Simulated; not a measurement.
# GeH3 (doublet): correlated methods under varied settings at scale of all distances = 1.309, part 2 of 2

Gaussian basis; the settings change from run to run. Earlier steps stand in the parts before.

## 9. BCCD(T) on ROHF/STO-3G

in.yaml

```yaml
crystal:
  periodic: [false, false, false]
  atoms:
    - {symbol: Ge, position_ang: [0.000044, -0.000004, -0.024517]}
    - {symbol: H, position_ang: [1.917693, 0.022107, 0.592418]}
    - {symbol: H, position_ang: [-0.979505, 1.650771, 0.586960]}
    - {symbol: H, position_ang: [-0.941368, -1.672612, 0.587528]}
basis:
  gaussian: {orbitals: STO-3G}
magnetization: {spin_polarized: false, initial_magnetization: 1}
correlation: {method: bccd_t, electrons: outside_noble_gas}
accuracy: high
```

Command:

```console
$ dft run in.yaml --threads 1 --pin off --events-out ev --progress --plain --max-ram 2393MiB
```

The program printed:

```text
Functional definition: HF
  name "HF"
  cite "Fock, Z. Phys. 61, 126 (1930) doi:10.1007/BF01340294"
  parent pbe
  exchange = exact_x
  correlation = 0
252 factors; integrals over basis functions are off by at most 2.6e-8 eV
mean field evaluation 1: about -55869.5536 eV, gradient 8.8e0 eV
mean field evaluation 2: about -55869.5590 eV, gradient 8.7e0 eV
mean field evaluation 4: about -55870.5446 eV, gradient 1.1e0 eV
mean field evaluation 8: about -55870.5762 eV, gradient 1.2e-3 eV
mean field evaluation 16: about -55870.5951 eV, gradient 1.6e-1 eV
mean field -55870.57623331 eV, -2053.2058061373 hartree, gradient 2.0e-8 eV, S^2 0.750000; 0 other end points of the search recorded, 0 dependent functions left out
mean field evaluation 32: about -55870.4538 eV, gradient 2.7e0 eV
14 core orbitals not correlated: weight in the atoms' cores, before any rotation towards them, 0.996 or more for the frozen orbitals, at most 0.003 for the correlated occupied ones
reference -55870.57623331 eV, -2053.2058061373 hartree; 4, 3 occupied and 3, 4 virtual orbitals, 252 factors
second order -1.67722786 eV of doubles, -0.00396871 eV of singles
cycle   1  -2.37907720 eV  change   -7.0e-1 eV  update   9.8e-2
cycle   2  -2.89460049 eV  change   -5.2e-1 eV  update   4.3e-2
cycle   3  -2.88536746 eV  change    9.2e-3 eV  update   5.0e-3
cycle   4  -2.89411094 eV  change   -8.7e-3 eV  update   2.4e-3
cycle   5  -2.89399784 eV  change    1.1e-4 eV  update   8.7e-4
cycle   6  -2.89340924 eV  change    5.9e-4 eV  update   4.1e-4
cycle   7  -2.89424027 eV  change   -8.3e-4 eV  update   1.7e-4
cycle   8  -2.89391377 eV  change    3.3e-4 eV  update   6.5e-5
cycle   9  -2.89398880 eV  change   -7.5e-5 eV  update   3.2e-5
cycle  10  -2.89397988 eV  change    8.9e-6 eV  update   1.5e-5
cycle  11  -2.89397830 eV  change    1.6e-6 eV  update   5.6e-6
cycle  12  -2.89397867 eV  change   -3.7e-7 eV  update   2.3e-6
cycle  13  -2.89397952 eV  change   -8.5e-7 eV  update   1.3e-6
cycle  14  -2.89397941 eV  change    1.2e-7 eV  update   5.0e-7
cycle  15  -2.89397950 eV  change   -9.5e-8 eV  update   1.8e-7
cycle  16  -2.89397961 eV  change   -1.0e-7 eV  update   7.8e-8
cycle  17  -2.89397960 eV  change    1.1e-8 eV  update   4.3e-8
cycle  18  -2.89397961 eV  change   -1.6e-8 eV  update   3.4e-8
cycle  19  -2.89397947 eV  change    1.4e-7 eV  update   8.1e-8
cycle  20  -2.89397941 eV  change    6.7e-8 eV  update   3.4e-8
cycle  21  -2.89397939 eV  change    2.1e-8 eV  update   1.5e-8
cycle  22  -2.89397938 eV  change    4.5e-9 eV  update   8.4e-9
cycle  23  -2.89397938 eV  change  -8.5e-10 eV  update   2.9e-9
cycle  24  -2.89397938 eV  change  -2.1e-10 eV  update   1.1e-9
cycle  25  -2.89397938 eV  change   7.8e-11 eV  update  5.3e-10
perturbative correction -0.05797593 eV, -0.0021305760 hartree
Total energy: -55873.52818862 eV, -2053.3142884940 hartree
```

Wall time 0.57 s (1 thread of Arm Neoverse V1, shared host).

From the report: correlation -2.9520 eV; largest double amplitude 0.11.

## 10. CCSDT on UHF/6-31G*

Edit in.yaml of step 9 so:

```diff
@@ -8,5 +8,4 @@
 basis:
-  gaussian: {orbitals: STO-3G}
-magnetization: {spin_polarized: false, initial_magnetization: 1}
-correlation: {method: bccd_t, electrons: outside_noble_gas}
-accuracy: high
+  gaussian: {orbitals: "6-31G*", fitting: {mean_field: def2-universal-jkfit}}
+magnetization: {spin_polarized: true, initial_magnetization: 1}
+correlation: {method: ccsdt, electrons: outside_noble_gas}
```

Same command.

The program printed:

```text
Functional definition: HF
  name "HF"
  cite "Fock, Z. Phys. 61, 126 (1930) doi:10.1007/BF01340294"
  parent pbe
  exchange = exact_x
  correlation = 0
320 factors; integrals over basis functions are off by at most 1.5e-1 eV
mean field evaluation 1: about -56508.0680 eV, gradient 5.8e0 eV
mean field evaluation 2: about -56508.5357 eV, gradient 2.9e0 eV
mean field evaluation 4: about -56508.6729 eV, gradient 6.3e-1 eV
mean field evaluation 8: about -56508.6928 eV, gradient 3.4e-5 eV
mean field evaluation 16: about -56507.5861 eV, gradient 5.4e0 eV
mean field evaluation 32: about -56506.2130 eV, gradient 8.7e-2 eV
mean field evaluation 64: about -56504.8971 eV, gradient 2.2e0 eV
mean field -56508.69282167 eV, -2076.6561582286 hartree, gradient 8.0e-7 eV, S^2 0.836231; 3 other end points of the search recorded, 0 dependent functions left out
determinant -56508.69282167 eV, -2076.6561582286 hartree, with singles and doubles -56511.85931820 eV, -2076.7725248298 hartree
determinant -56506.21514987 eV, -2076.5651054694 hartree, with singles and doubles -56509.14189912 eV, -2076.6726615205 hartree
14 core orbitals not correlated: weight in the atoms' cores, before any rotation towards them, 1.000 or more for the frozen orbitals, at most 0.000 for the correlated occupied ones
reference -56508.69282167 eV, -2076.6561582286 hartree; 4, 3 occupied and 23, 24 virtual orbitals, 320 factors
second order -2.10244270 eV of doubles, -0.00000000 eV of singles
cycle   1  -2.66180817 eV  change   -5.6e-1 eV  update   9.4e-2
cycle   2  -3.19003239 eV  change   -5.3e-1 eV  update   5.6e-2
cycle   3  -3.28947827 eV  change   -9.9e-2 eV  update   2.5e-2
cycle   4  -3.32730853 eV  change   -3.8e-2 eV  update   1.3e-2
cycle   5  -3.33299264 eV  change   -5.7e-3 eV  update   5.0e-3
cycle   6  -3.33080143 eV  change    2.2e-3 eV  update   2.0e-3
cycle   7  -3.33297011 eV  change   -2.2e-3 eV  update   1.1e-3
cycle   8  -3.33285081 eV  change    1.2e-4 eV  update   5.2e-4
cycle   9  -3.33213896 eV  change    7.1e-4 eV  update   2.4e-4
cycle  10  -3.33248711 eV  change   -3.5e-4 eV  update   1.1e-4
cycle  11  -3.33246907 eV  change    1.8e-5 eV  update   5.5e-5
cycle  12  -3.33246119 eV  change    7.9e-6 eV  update   2.7e-5
cycle  13  -3.33242861 eV  change    3.3e-5 eV  update   1.0e-5
cycle  14  -3.33243668 eV  change   -8.1e-6 eV  update   4.3e-6
cycle  15  -3.33243842 eV  change   -1.7e-6 eV  update   1.6e-6
cycle  16  -3.33243827 eV  change    1.5e-7 eV  update   7.4e-7
Total energy: -56512.02525994 eV, -2076.7786230764 hartree
```

Wall time 2.2 s (1 thread of Arm Neoverse V1, shared host).

From the report: ⟨S²⟩ of the determinant 0.836 (pure doublet: 0.75); correlation -3.3324 eV; T1 0.046; largest double amplitude 0.08.

## 11. The runs in one table

Where basis and cores are those of an earlier FCI/6-31G run (-56509.8707 eV), and the state is the same kind, the miss against it is given. † marks a result that the program doubts.

```csv
level,correlated,functions,energy (eV),from FCI (meV),time
"CASCI(3,6)/6-31G †",,35,-56507.4392,2431.5,0.27 s
"CASCI(5,5)/6-31G †",,35,-56507.5942,2276.5,0.3 s
"NEVPT2(3,5)/STO-3G (mean of several states, beside a point charge)",outside noble gas,21,-55871.5596,,0.48 s
CCSDT(Q) on UHF/6-31G,outside noble gas,35,-56509.8705,0.2,4 s
"CASCI(1,3)/6-31G (mean of several states) †",,35,-56504.0986,,0.36 s
MP2 on UHF/aug-cc-pVDZ,outside noble gas,63,-56518.5416,,4.6 s
CCSD(T) on ROHF/6-31G,outside noble gas,35,-56509.8314,39.3,1.6 s
BCCD(T) on ROHF/STO-3G,outside noble gas,21,-55873.5282,,0.57 s
CCSDT on UHF/6-31G*,outside noble gas,41,-56512.0253,,2.2 s
```

## 12. Results

This closing draws on all 2 parts.

| quantity | value |
| --- | --- |
| runs | 9 |
| quickest | CASCI(3,6)/6-31G †, 0.27 s |
| slowest | MP2 on UHF/aug-cc-pVDZ, 4.6 s |

What this shows: Total energies in different bases, with other cores or another treatment of relativity can't be set against each other. MP2 on UHF/aug-cc-pVDZ took 17 times as long as CASCI(3,6)/6-31G †; the jobs differ in more than the method. Among the correlated runs with a miss given, it spans +0 to +39 meV. Hartree-Fock, CASSCF and CASCI lack dynamic correlation by design.
